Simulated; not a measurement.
# C7H5BrO2: one molecule under many settings, part 2 of 2

Gaussian basis; the settings change from run to run.

## Step 6: revPBE/cc-pVDZ

Set apart from the defaults: unrestricted orbitals, coordinates scaled by 0.96, relativity set to none.

File in.yaml:

```yaml
crystal:
  periodic: [false, false, false]
  atoms:
    - {symbol: O, position_ang: [2.166336, -1.660782, 0.795238]}
    - {symbol: C, position_ang: [1.584027, -1.256454, -0.116079]}
    - {symbol: O, position_ang: [1.890542, -1.571789, -1.328556]}
    - {symbol: C, position_ang: [0.470789, -0.373598, -0.037402]}
    - {symbol: C, position_ang: [-0.167858, 0.064803, -1.124591]}
    - {symbol: C, position_ang: [-1.202207, 0.888963, -0.989935]}
    - {symbol: C, position_ang: [-1.602958, 1.277796, 0.218200]}
    - {symbol: C, position_ang: [-0.955970, 0.831949, 1.293410]}
    - {symbol: Br, position_ang: [-1.498823, 1.359154, 2.938396]}
    - {symbol: C, position_ang: [0.077654, 0.009747, 1.179747]}
    - {symbol: H, position_ang: [2.619576, -2.143554, -1.271384]}
    - {symbol: H, position_ang: [0.147393, -0.240456, -2.065742]}
    - {symbol: H, position_ang: [-1.705505, 1.235399, -1.831710]}
    - {symbol: H, position_ang: [-2.411245, 1.921844, 0.327619]}
    - {symbol: H, position_ang: [0.588249, -0.343021, 2.012800]}
basis:
  gaussian: {orbitals: cc-pVDZ}
magnetization: {spin_polarized: true, initial_magnetization: 0}
hamiltonian: {xc: {name: revPBE}, pseudopotentials: {relativity: none}}
output: {forces: true}
```

The run is started by

```console
dft run in.yaml --threads 5 --pin off --events-out ev --progress --plain --max-ram 66560MiB --backend cpu
```

What it wrote (excerpt; [...] marks lines left out):

```text
Functional definition: revPBE
  name "revPBE"
  cite "Zhang & Yang, Phys. Rev. Lett. 80, 890 (1998) doi:10.1103/PhysRevLett.80.890"
  cite "Perdew, Burke & Ernzerhof, Phys. Rev. Lett. 77, 3865 (1996) doi:10.1103/PhysRevLett.77.3865"
[...]
2180 factors; their error is unknown
[...]
mean field -81470.28180015 eV, -2993.9776336152 hartree, gradient 2.7e-5 eV, S^2 0.000000; 0 other end points of the search recorded, 0 dependent functions left out
[...]
reference -81470.28184304 eV, -2993.9776351912 hartree; 49, 49 occupied and 129, 129 virtual orbitals, 2180 factors
Total energy: -81470.28184304 eV, -2993.9776351912 hartree
Atom 0 at     2.166336    -1.660782     0.795238 Å, force     3.990919    -2.763417     6.356674 eV/Å
Atom 1 at     1.584027    -1.256454    -0.116079 Å, force    -2.239013     1.627578    -2.269088 eV/Å
[...]
Atom 5 at    -1.202207     0.888963    -0.989935 Å, force    -1.017434     0.701165    -1.688034 eV/Å
Atom 6 at    -1.602958     1.277796     0.218200 Å, force    -1.640375     1.291283    -0.034855 eV/Å
Atom 7 at    -0.955970     0.831949     1.293410 Å, force    -0.685036     0.655971     1.914039 eV/Å
Atom 8 at    -1.498823     1.359154     2.938396 Å, force    -0.891804     0.865477     2.695735 eV/Å
Atom 9 at     0.077654     0.009747     1.179747 Å, force     0.988139    -0.691239     1.472142 eV/Å
Atom 10 at     2.619576    -2.143554    -1.271384 Å, force     2.374530    -1.870220     0.053371 eV/Å
Atom 11 at     0.147393    -0.240456    -2.065742 Å, force     0.704036    -0.686780    -2.182705 eV/Å
Atom 12 at    -1.705505     1.235399    -1.831710 Å, force    -1.186860     0.817557    -1.974734 eV/Å
Atom 13 at    -2.411245     1.921844     0.327619 Å, force    -1.879836     1.496955     0.227859 eV/Å
Atom 14 at     0.588249    -0.343021     2.012800 Å, force     1.180496    -0.817030     1.897099 eV/Å
Dipole moment:    -0.058754     0.014893    -0.520979 e Å
```

Run time: 6 s. Hardware: 5 threads of AMD EPYC 7R13, shared host.

Largest force 7.998 eV/Å, dipole 2.52 D, ⟨S²⟩ 0.000.

## Step 7: B3LYP5/6-31G*

This run has atoms shaken by 0.03 Å.

File in.yaml:

```yaml
crystal:
  periodic: [false, false, false]
  atoms:
    - {symbol: O, position_ang: [2.273979, -1.686580, 0.850938]}
    - {symbol: C, position_ang: [1.641345, -1.296904, -0.107054]}
    - {symbol: O, position_ang: [1.994712, -1.622901, -1.360759]}
    - {symbol: C, position_ang: [0.469318, -0.409938, -0.042714]}
    - {symbol: C, position_ang: [-0.133060, 0.103054, -1.172881]}
    - {symbol: C, position_ang: [-1.221330, 0.914909, -1.006405]}
    - {symbol: C, position_ang: [-1.678847, 1.334784, 0.262673]}
    - {symbol: C, position_ang: [-0.985737, 0.873695, 1.384171]}
    - {symbol: Br, position_ang: [-1.546445, 1.450792, 3.025817]}
    - {symbol: C, position_ang: [0.111582, 0.037390, 1.196891]}
    - {symbol: H, position_ang: [2.743752, -2.198982, -1.305347]}
    - {symbol: H, position_ang: [0.127373, -0.225695, -2.160003]}
    - {symbol: H, position_ang: [-1.820432, 1.269952, -1.924744]}
    - {symbol: H, position_ang: [-2.496099, 1.998700, 0.340320]}
    - {symbol: H, position_ang: [0.589319, -0.353024, 2.112023]}
basis:
  gaussian: {orbitals: "6-31G*"}
hamiltonian: {xc: {name: B3LYP5}}
```

Launched as before.

What it wrote (excerpt; [...] marks lines left out):

```text
Functional definition: B3LYP5
  name "B3LYP5"
  cite "Stephens, Devlin, Chabalowski & Frisch, J. Phys. Chem. 98, 11623 (1994) doi:10.1021/j100096a001"
  cite "Becke, Phys. Rev. A 38, 3098 (1988) doi:10.1103/PhysRevA.38.3098"
  cite "Lee, Yang & Parr, Phys. Rev. B 37, 785 (1988) doi:10.1103/PhysRevB.37.785"
  cite "Vosko, Wilk & Nusair, Can. J. Phys. 58, 1200 (1980) doi:10.1139/p80-159"
[...]
1753 factors; integrals over basis functions are off by at most 9.3e-4 eV
[...]
mean field -81463.11112514 eV, -2993.7141161690 hartree, gradient 5.5e-5 eV, S^2 0.000000; 0 other end points of the search recorded, 0 dependent functions left out
reference -81463.11138480 eV, -2993.7141257114 hartree; 49, 49 occupied and 131, 131 virtual orbitals, 1753 factors
Total energy: -81463.11138480 eV, -2993.7141257114 hartree
```

Wall time 6 s (5 threads of AMD EPYC 7R13, shared host).

## Step 8: PBE0/pcseg-2

This run has a point charge of 2.00 e beside it, D3(BJ) dispersion.

File in.yaml:

```yaml
crystal:
  periodic: [false, false, false]
  atoms:
    - {symbol: O, position_ang: [2.256600, -1.729982, 0.828373]}
    - {symbol: C, position_ang: [1.650028, -1.308806, -0.120916]}
    - {symbol: O, position_ang: [1.969314, -1.637280, -1.383913]}
    - {symbol: C, position_ang: [0.490405, -0.389165, -0.038961]}
    - {symbol: C, position_ang: [-0.174852, 0.067503, -1.171449]}
    - {symbol: C, position_ang: [-1.252299, 0.926003, -1.031182]}
    - {symbol: C, position_ang: [-1.669748, 1.331038, 0.227292]}
    - {symbol: C, position_ang: [-0.995802, 0.866613, 1.347302]}
    - {symbol: Br, position_ang: [-1.561274, 1.415785, 3.060830]}
    - {symbol: C, position_ang: [0.080890, 0.010153, 1.228904]}
    - {symbol: H, position_ang: [2.728725, -2.232869, -1.324359]}
    - {symbol: H, position_ang: [0.153534, -0.250475, -2.151814]}
    - {symbol: H, position_ang: [-1.776567, 1.286874, -1.908031]}
    - {symbol: H, position_ang: [-2.511713, 2.001920, 0.341270]}
    - {symbol: H, position_ang: [0.612759, -0.357314, 2.096667]}
basis:
  gaussian: {orbitals: pcseg-2, point_charges: [{charge: 2.00, position_ang: [6.638, -0.080, -0.047]}]}
hamiltonian: {xc: {name: PBE0}, dispersion: d3bj}
```

The run is started by

```console
dft run in.yaml --threads 5 --pin off --events-out ev --progress --plain --max-ram 66560MiB --backend cuda --devices 0, --max-vram 37GiB
```

What it wrote:

```text
Functional definition: PBE0
  name "PBE0"
  cite "Adamo & Barone, J. Chem. Phys. 110, 6158 (1999) doi:10.1063/1.478522"
  cite "Perdew, Burke & Ernzerhof, Phys. Rev. Lett. 77, 3865 (1996) doi:10.1103/PhysRevLett.77.3865"
  parent pbe
  parameter a = 0.25
  parameter kappa = 0.804
  parameter beta = 0.06672455060314922
  exchange = (1 - a)*pbe_x(kappa = kappa, mu = beta*pi^2/3) + a*exact_x
  correlation = pbe_c(beta = beta)
2090 factors; their error is unknown
mean field evaluation 1: about -81447.8400 eV, gradient 8.9e1 eV
mean field evaluation 2: about -81429.9593 eV, gradient 1.2e2 eV
mean field evaluation 4: about -81465.3286 eV, gradient 1.3e1 eV
mean field evaluation 8: about -81465.6017 eV, gradient 2.2e-1 eV
mean field evaluation 16: about -81465.9623 eV, gradient 8.9e-4 eV
mean field -81465.96229260 eV, -2993.8188946405 hartree, gradient 3.4e-5 eV, S^2 0.000000; 0 other end points of the search recorded, 0 dependent functions left out
reference -81465.96233115 eV, -2993.8188960573 hartree; 49, 49 occupied and 334, 334 virtual orbitals, 2090 factors
Total energy: -81466.38967115 eV, -2993.8346005126 hartree
```

Wall time 10 s (1 × H100 (card shared with other runs) with 5 threads of AMD EPYC 7R13, shared host).

## Step 9: B97/pcseg-2

Set apart from the defaults: the search for lower states set to off.

Changes to in.yaml since step 8:

```diff
@@ -19,3 +19,4 @@
 basis:
-  gaussian: {orbitals: pcseg-2, point_charges: [{charge: 2.00, position_ang: [6.638, -0.080, -0.047]}]}
-hamiltonian: {xc: {name: PBE0}, dispersion: d3bj}
+  gaussian: {orbitals: pcseg-2}
+hamiltonian: {xc: {name: B97}}
+scf: {lower_state_search: off}
```

Launched as before.

What it wrote (excerpt; [...] marks lines left out):

```text
Functional definition: B97
  name "B97"
  cite "Becke, J. Chem. Phys. 107, 8554 (1997) doi:10.1063/1.475007"
[...]
      + integral(e_c_pw_opposite_spin*poly(b97_u_opposite, cos0, cos1, cos2))
[...]
2074 factors; their error is unknown
[...]
mean field -81479.51705838 eV, -2994.3170230951 hartree, gradient 3.1e-6 eV, S^2 0.000000; 0 other end points of the search recorded, 0 dependent functions left out
reference -81479.51709118 eV, -2994.3170243006 hartree; 49, 49 occupied and 334, 334 virtual orbitals, 2074 factors
Total energy: -81479.51709118 eV, -2994.3170243006 hartree
Checks for a lower state left out: stability, starts, cluster_reference, orbital_swaps, neighbouring_geometries, increment
```

Run time: 12 s. Hardware: 1 × H100 (card shared with other runs) with 5 threads of AMD EPYC 7R13, shared host.

## Step 10: B3LYP/def2-mTZVP

This run has D3(BJ) with three-body dispersion, high accuracy.

Changes to in.yaml since step 9:

```diff
@@ -19,4 +19,4 @@
 basis:
-  gaussian: {orbitals: pcseg-2}
-hamiltonian: {xc: {name: B97}}
-scf: {lower_state_search: off}
+  gaussian: {orbitals: def2-mTZVP}
+hamiltonian: {xc: {name: B3LYP}, dispersion: d3bjatm}
+accuracy: high
```

The run is started by

```console
dft run in.yaml --threads 5 --pin off --events-out ev --progress --plain --max-ram 66560MiB --backend cpu
```

What it wrote (excerpt; [...] marks lines left out):

```text
Functional definition: B3LYP
  name "B3LYP"
  cite "Stephens, Devlin, Chabalowski & Frisch, J. Phys. Chem. 98, 11623 (1994) doi:10.1021/j100096a001"
  cite "Becke, Phys. Rev. A 38, 3098 (1988) doi:10.1103/PhysRevA.38.3098"
  cite "Lee, Yang & Parr, Phys. Rev. B 37, 785 (1988) doi:10.1103/PhysRevB.37.785"
  cite "Vosko, Wilk & Nusair, Can. J. Phys. 58, 1200 (1980) doi:10.1139/p80-159"
[...]
4718 factors; integrals over basis functions are off by at most 4.3e-8 eV
[...]
mean field -81485.62793631 eV, -2994.5415937169 hartree, gradient 1.9e-8 eV, S^2 0.000000; 0 other end points of the search recorded, 0 dependent functions left out
reference -81485.62798567 eV, -2994.5415955310 hartree; 49, 49 occupied and 183, 183 virtual orbitals, 4718 factors
Total energy: -81486.47563139 eV, -2994.5727459367 hartree
```

Run time: 20 s. Hardware: 5 threads of AMD EPYC 7R13, shared host; peak memory 1.9 GiB.

## Step 11: The runs in one table

| level | charge | multiplicity | geometry | functions | energy (eV) | time |
| --- | --- | --- | --- | --- | --- | --- |
| r2SCAN/def2-TZVPD | 1 | 2 | relaxed | 441 | -81470.429 | 35 s |
| revPBE/cc-pVDZ | 0 | 1 | shaken | 178 | -81472.302 | 6 s |
| HSE06/pcseg-2 | 0 | 1 | shaken | 383 | -81464.660 | 11 s |
| wB97M-V/def2-mTZVPP | 0 | 1 | relaxed | 242 | -81477.508 | 22 s |
| revPBE/cc-pVDZ | 0 | 1 | scaled | 178 | -81470.282 | 6 s |
| B3LYP5/6-31G* | 0 | 1 | shaken | 180 | -81463.111 | 6 s |
| PBE0/pcseg-2 | 0 | 1 | relaxed, point charge | 383 | -81466.390 | 10 s |
| B97/pcseg-2 | 0 | 1 | relaxed | 383 | -81479.517 | 12 s |
| B3LYP/def2-mTZVP | 0 | 1 | relaxed | 232 | -81486.476 | 20 s |

## Step 12: What came out

What follows sums up all 2 parts.

| quantity | value |
| --- | --- |
| runs | 9 |
| quickest | revPBE/cc-pVDZ, 6 s |
| slowest | r2SCAN/def2-TZVPD, 35 s |
| spread of total energies, same state and geometry | 9.0 eV |

What this shows: Run time spans a factor of 6, from revPBE/cc-pVDZ to r2SCAN/def2-TZVPD. The jobs differ in tasks and options as well as level. Total energies at one charge and spin differ by 9 eV between levels, so only differences within one level mean anything. At the PBE0-D4/def2-TZVP geometry and in the same state, runs without warnings or point charges leave forces up to 0.32 eV/Å (wB97M-V/def2-mTZVPP), against 8.0 eV/Å where the atoms were moved.
